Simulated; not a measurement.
# CH3AlO2S: a spread of methods and bases

How do the results and run time of CH3AlO2S respond when the settings are drawn wide?

Program: an electronic-structure code, Gaussian basis. Level of theory: the settings change from run to run. These are calculated values, not measurements.

### 1 The molecule

The structure was relaxed beforehand with PBE0-D4 in a triple-zeta def2 set.

SMILES `O=[C](S)[AlH][OH]`, 8 atoms, charge 0, spin multiplicity 1.

Atoms are counted from 1 here; the program's logs count them from 0.

Bond lengths: O1–C2 1.203 Å, C2–S3 1.811 Å, C2–Al4 2.013 Å, S3–H6 1.343 Å, Al4–O5 1.688 Å, Al4–H7 1.569 Å, O5–H8 0.955 Å. Angles: O1–C2–S3 119.0°, O1–C2–Al4 120.5°, S3–C2–Al4 120.5°, C2–S3–H6 95.4°, C2–Al4–O5 119.5°, C2–Al4–H7 121.1°, O5–Al4–H7 119.4°, Al4–O5–H8 127.7°.

### 2 wB97M-V/def2-mTZVPP

Options: multiplicity 3, restricted open-shell orbitals, a grid of angular degree 11.

The input, in.yaml:

```yaml
crystal:
  periodic: [false, false, false]
  atoms:
    - {symbol: O, position_ang: [1.300590, -1.341448, 1.495675]}
    - {symbol: C, position_ang: [0.828545, -0.423445, 0.877903]}
    - {symbol: S, position_ang: [1.070362, 1.263644, 1.489339]}
    - {symbol: Al, position_ang: [-0.247367, -0.760153, -0.789404]}
    - {symbol: O, position_ang: [-1.474010, 0.317047, -1.218154]}
    - {symbol: H, position_ang: [0.407137, 1.858101, 0.484087]}
    - {symbol: H, position_ang: [0.023852, -2.016486, -1.689851]}
    - {symbol: H, position_ang: [-1.817009, 1.045639, -0.705395]}
basis:
  gaussian: {orbitals: def2-mTZVPP, final_grid: {core_spheres: 5, valence_spheres: 4, degree: 11}}
magnetization: {spin_polarized: false, initial_magnetization: 2}
hamiltonian: {xc: {name: wB97M-V}}
output: {forces: true}
```

Run with:

```bash
dft run in.yaml --threads 2 --pin off --events-out ev --progress --plain --max-ram 4352MiB
```

Output, shortened:

```text
Functional definition: wB97M-V
  name "wB97M-V"
  cite "Mardirossian & Head-Gordon, J. Chem. Phys. 144, 214110 (2016) doi:10.1063/1.4952647"
  cite "Becke, J. Chem. Phys. 107, 8554 (1997) doi:10.1063/1.475007"
  cite "Vydrov & Van Voorhis, J. Chem. Phys. 133, 244103 (2010) doi:10.1063/1.3521275"
  # Of w^i u^j: cxij and so on, Table III.
[...]
  gx(w, u) = 1 - cx + cx01*u + cx10*w
  gss(w, u) = css00 + css04*u^4 + css10*w + css20*w^2 + css43*w^4*u^3
  gos(w, u) = cos00 + cos10*w + (cos20 + cos21*u)*w^2 + (cos60 + cos61*u)*w^6
[...]
      + integral(e_c_pw_mod_opposite_spin*gos(b97_w_opposite, b97_u_opposite)) + vv10(b, c)
1142 factors; their error is unknown
308 factors; integrals over basis functions are off by at most 1.1e-5 eV
[...]
mean field -22610.19299670 eV, -830.9092668894 hartree, gradient 5.8e-5 eV, S^2 2.000000; 0 other end points of the search recorded, 0 dependent functions left out
[...]
reference -22610.19305037 eV, -830.9092688618 hartree; 28, 26 occupied and 103, 105 virtual orbitals, 1142 factors
Total energy: -22610.19305037 eV, -830.9092688618 hartree
Atom 0 at     1.300590    -1.341448     1.495675 Å, force     1.291590    -2.474261     1.502558 eV/Å
Atom 1 at     0.828545    -0.423445     0.877903 Å, force    -1.516702     2.131507    -2.099812 eV/Å
Atom 2 at     1.070362     1.263644     1.489339 Å, force    -0.102942     0.258646     0.097084 eV/Å
Atom 3 at    -0.247367    -0.760153    -0.789404 Å, force     0.452364    -0.421327     0.385733 eV/Å
Atom 4 at    -1.474010     0.317047    -1.218154 Å, force    -0.012436     0.293361    -0.096150 eV/Å
Atom 5 at     0.407137     1.858101     0.484087 Å, force     0.001192    -0.001873    -0.063564 eV/Å
Atom 6 at     0.023852    -2.016486    -1.689851 Å, force    -0.004480     0.120736     0.189657 eV/Å
Atom 7 at    -1.817009     1.045639    -0.705395 Å, force    -0.108584     0.093210     0.084494 eV/Å
Dipole moment:    -0.188615     0.418067    -0.072796 e Å
```

It took 11 s on 2 threads of Arm Neoverse V1, shared host; peak memory 0.49 GiB.

Largest force 3.355 eV/Å, dipole 2.23 D.

### 3 HSE06/ANO-RCC-VTZP

This run has charge +1, multiplicity 2, restricted open-shell orbitals, coordinates scaled by 1.05, density fitting with cc-pVTZ-jkfit, the search for lower states set to light.

The input, in.yaml:

```yaml
crystal:
  periodic: [false, false, false]
  atoms:
    - {symbol: O, position_ang: [1.365619, -1.408520, 1.570459]}
    - {symbol: C, position_ang: [0.869973, -0.444618, 0.921798]}
    - {symbol: S, position_ang: [1.123880, 1.326826, 1.563806]}
    - {symbol: Al, position_ang: [-0.259735, -0.798161, -0.828874]}
    - {symbol: O, position_ang: [-1.547711, 0.332899, -1.279062]}
    - {symbol: H, position_ang: [0.427494, 1.951006, 0.508291]}
    - {symbol: H, position_ang: [0.025044, -2.117310, -1.774344]}
    - {symbol: H, position_ang: [-1.907859, 1.097921, -0.740665]}
basis:
  gaussian: {orbitals: ANO-RCC-VTZP, fitting: {mean_field: cc-pVTZ-jkfit}}
total_charge: 1
magnetization: {spin_polarized: false, initial_magnetization: 1}
hamiltonian: {xc: {name: HSE06}}
scf: {lower_state_search: light}
output: {forces: true}
```

Launched as before.

Output, shortened:

```text
Functional definition: HSE06
  name "HSE06"
  cite "Heyd, Scuseria & Ernzerhof, J. Chem. Phys. 118, 8207 (2003) doi:10.1063/1.1564060"
  cite "Krukau, Vydrov, Izmaylov & Scuseria, J. Chem. Phys. 125, 224106 (2006) doi:10.1063/1.2404663"
  cite "Heyd & Scuseria, J. Chem. Phys. 120, 7274 (2004) doi:10.1063/1.1668634"
  cite "Ernzerhof & Perdew, J. Chem. Phys. 109, 3313 (1998) doi:10.1063/1.476928"
  cite "Perdew, Burke & Ernzerhof, Phys. Rev. Lett. 77, 3865 (1996) doi:10.1103/PhysRevLett.77.3865"
  parent pbe
[...]
  # The whole range is PBE's own exchange, as in plane waves. The composition of these papers is wPBEh.
[...]
569 factors; integrals over basis functions are off by at most 1.2e0 eV
569 factors; integrals over basis functions are off by at most 1.2e-6 eV
[...]
reference -22638.64557598 eV, -831.9548798923 hartree; 27, 26 occupied and 173, 174 virtual orbitals, 569 factors
Total energy: -22638.64557598 eV, -831.9548798923 hartree
Relativity: scalar
Atom 0 at     1.365619    -1.408520     1.570459 Å, force    -2.530052     4.513607    -3.344539 eV/Å
Atom 1 at     0.869973    -0.444618     0.921798 Å, force     2.932313    -1.991029     4.406964 eV/Å
Atom 2 at     1.123880     1.326826     1.563806 Å, force    -0.983961    -1.689654    -1.893215 eV/Å
Atom 3 at    -0.259735    -0.798161    -0.828874 Å, force    -2.078654     0.396213    -1.932140 eV/Å
Atom 4 at    -1.547711     0.332899    -1.279062 Å, force     1.323310     0.179731     2.103967 eV/Å
Atom 5 at     0.427494     1.951006     0.508291 Å, force     0.640509    -0.687519     0.959215 eV/Å
Atom 6 at     0.025044    -2.117310    -1.774344 Å, force     0.054922     0.857648     0.831360 eV/Å
Atom 7 at    -1.907859     1.097921    -0.740665 Å, force     0.641614    -1.578996    -1.131612 eV/Å
Dipole moment:     0.049501     0.262444     0.046408 e Å
```

It took 28 s on 2 threads of Arm Neoverse V1, shared host; peak memory 0.99 GiB.

Largest force 6.161 eV/Å.

### 4 r2SCAN50/cc-pVDZ

Options: atoms shaken by 0.03 Å, density fitting with cc-pVTZ-jkfit, a grid of angular degree 23, D3(BJ) with three-body dispersion, high accuracy.

The input, in.yaml:

```yaml
crystal:
  periodic: [false, false, false]
  atoms:
    - {symbol: O, position_ang: [1.323514, -1.342909, 1.481686]}
    - {symbol: C, position_ang: [0.784972, -0.427630, 0.850197]}
    - {symbol: S, position_ang: [1.065140, 1.312301, 1.517655]}
    - {symbol: Al, position_ang: [-0.277724, -0.768244, -0.723612]}
    - {symbol: O, position_ang: [-1.476601, 0.343159, -1.208935]}
    - {symbol: H, position_ang: [0.393862, 1.882195, 0.452652]}
    - {symbol: H, position_ang: [0.020214, -1.973210, -1.662654]}
    - {symbol: H, position_ang: [-1.789484, 1.047382, -0.692231]}
basis:
  gaussian: {orbitals: cc-pVDZ, fitting: {mean_field: cc-pVTZ-jkfit}, final_grid: {core_spheres: 8, valence_spheres: 7, degree: 23}}
hamiltonian: {xc: {name: r2SCAN50}, dispersion: d3bjatm}
accuracy: high
output: {forces: true}
```

The command is unchanged.

Output, shortened:

```text
Functional definition: r2SCAN50
  name "r2SCAN50"
  cite "Bursch, Neugebauer, Ehlert & Grimme, J. Chem. Phys. 156, 134105 (2022) doi:10.1063/5.0086040"
  cite "Furness, Kaplan, Ning, Perdew & Sun, J. Phys. Chem. Lett. 11, 8208 (2020) doi:10.1021/acs.jpclett.0c02405"
  cite "Furness, Kaplan, Ning, Perdew & Sun, J. Phys. Chem. Lett. 11, 9248 (2020) doi:10.1021/acs.jpclett.0c03077"
  parent r2scan
[...]
569 factors; integrals over basis functions are off by at most 1.1e-1 eV
[...]
mean field -22606.97279989 eV, -830.7909268395 hartree, gradient 6.9e-8 eV, S^2 0.000000; 0 other end points of the search recorded, 0 dependent functions left out
[...]
reference -22606.97280041 eV, -830.7909268584 hartree; 27, 27 occupied and 66, 66 virtual orbitals, 569 factors
Total energy: -22607.03972322 eV, -830.7933862266 hartree
Atom 0 at     1.323514    -1.342909     1.481686 Å, force    -1.729626     2.471738    -2.049762 eV/Å
Atom 1 at     0.784972    -0.427630     0.850197 Å, force     2.653477    -1.291678     3.675133 eV/Å
Atom 2 at     1.065140     1.312301     1.517655 Å, force    -0.862221    -0.749706    -1.516523 eV/Å
Atom 3 at    -0.277724    -0.768244    -0.723612 Å, force    -0.490153    -0.198096    -1.133539 eV/Å
Atom 4 at    -1.476601     0.343159    -1.208935 Å, force     0.482625    -0.990275    -0.535164 eV/Å
Atom 5 at     0.393862     1.882195     0.452652 Å, force     0.479386    -0.205490     0.835436 eV/Å
Atom 6 at     0.020214    -1.973210    -1.662654 Å, force     0.007161    -0.138389     0.022545 eV/Å
Atom 7 at    -1.789484     1.047382    -0.692231 Å, force    -0.540649     1.101896     0.701874 eV/Å
Dipole moment:    -0.359286     0.287435    -0.222915 e Å
```

It took 2.1 s on 2 threads of Arm Neoverse V1, shared host.

Largest force 4.713 eV/Å, dipole 2.46 D.

### 5 RPA/aug-pcseg-2

Set apart from the defaults: density fitting with def2-universal-jkfit, a grid of angular degree 47, high accuracy.

The input, in.yaml:

```yaml
crystal:
  periodic: [false, false, false]
  atoms:
    - {symbol: O, position_ang: [1.300590, -1.341448, 1.495675]}
    - {symbol: C, position_ang: [0.828545, -0.423445, 0.877903]}
    - {symbol: S, position_ang: [1.070362, 1.263644, 1.489339]}
    - {symbol: Al, position_ang: [-0.247367, -0.760153, -0.789404]}
    - {symbol: O, position_ang: [-1.474010, 0.317047, -1.218154]}
    - {symbol: H, position_ang: [0.407137, 1.858101, 0.484087]}
    - {symbol: H, position_ang: [0.023852, -2.016486, -1.689851]}
    - {symbol: H, position_ang: [-1.817009, 1.045639, -0.705395]}
basis:
  gaussian: {orbitals: aug-pcseg-2, fitting: {mean_field: def2-universal-jkfit}, final_grid: {core_spheres: 20, valence_spheres: 16, degree: 47}}
hamiltonian: {xc: {name: PBE0}}
correlation: {method: rpa}
accuracy: high
```

The command is unchanged.

Output, shortened:

```text
Functional definition: PBE0
  name "PBE0"
  cite "Adamo & Barone, J. Chem. Phys. 110, 6158 (1999) doi:10.1063/1.478522"
  cite "Perdew, Burke & Ernzerhof, Phys. Rev. Lett. 77, 3865 (1996) doi:10.1103/PhysRevLett.77.3865"
  parent pbe
[...]
539 factors; integrals over basis functions are off by at most 1.3e0 eV
[...]
mean field -22603.85371872 eV, -830.6763027206 hartree, gradient 4.4e-8 eV, S^2 0.000000; 0 other end points of the search recorded, 0 dependent functions left out
13 core orbitals not correlated: weight in the atoms' cores, before any rotation towards them, 1.000 or more for the frozen orbitals, at most 0.000 for the correlated occupied ones
reference -22555.29839026 eV, -828.8919273118 hartree; 14, 14 occupied and 280, 280 virtual orbitals, 539 factors
Total energy: -22589.71556993 eV, -830.1567353358 hartree
```

Wall time 18 s (2 threads of Arm Neoverse V1, shared host); peak memory 0.54 GiB.

[end of part 1 of 2]
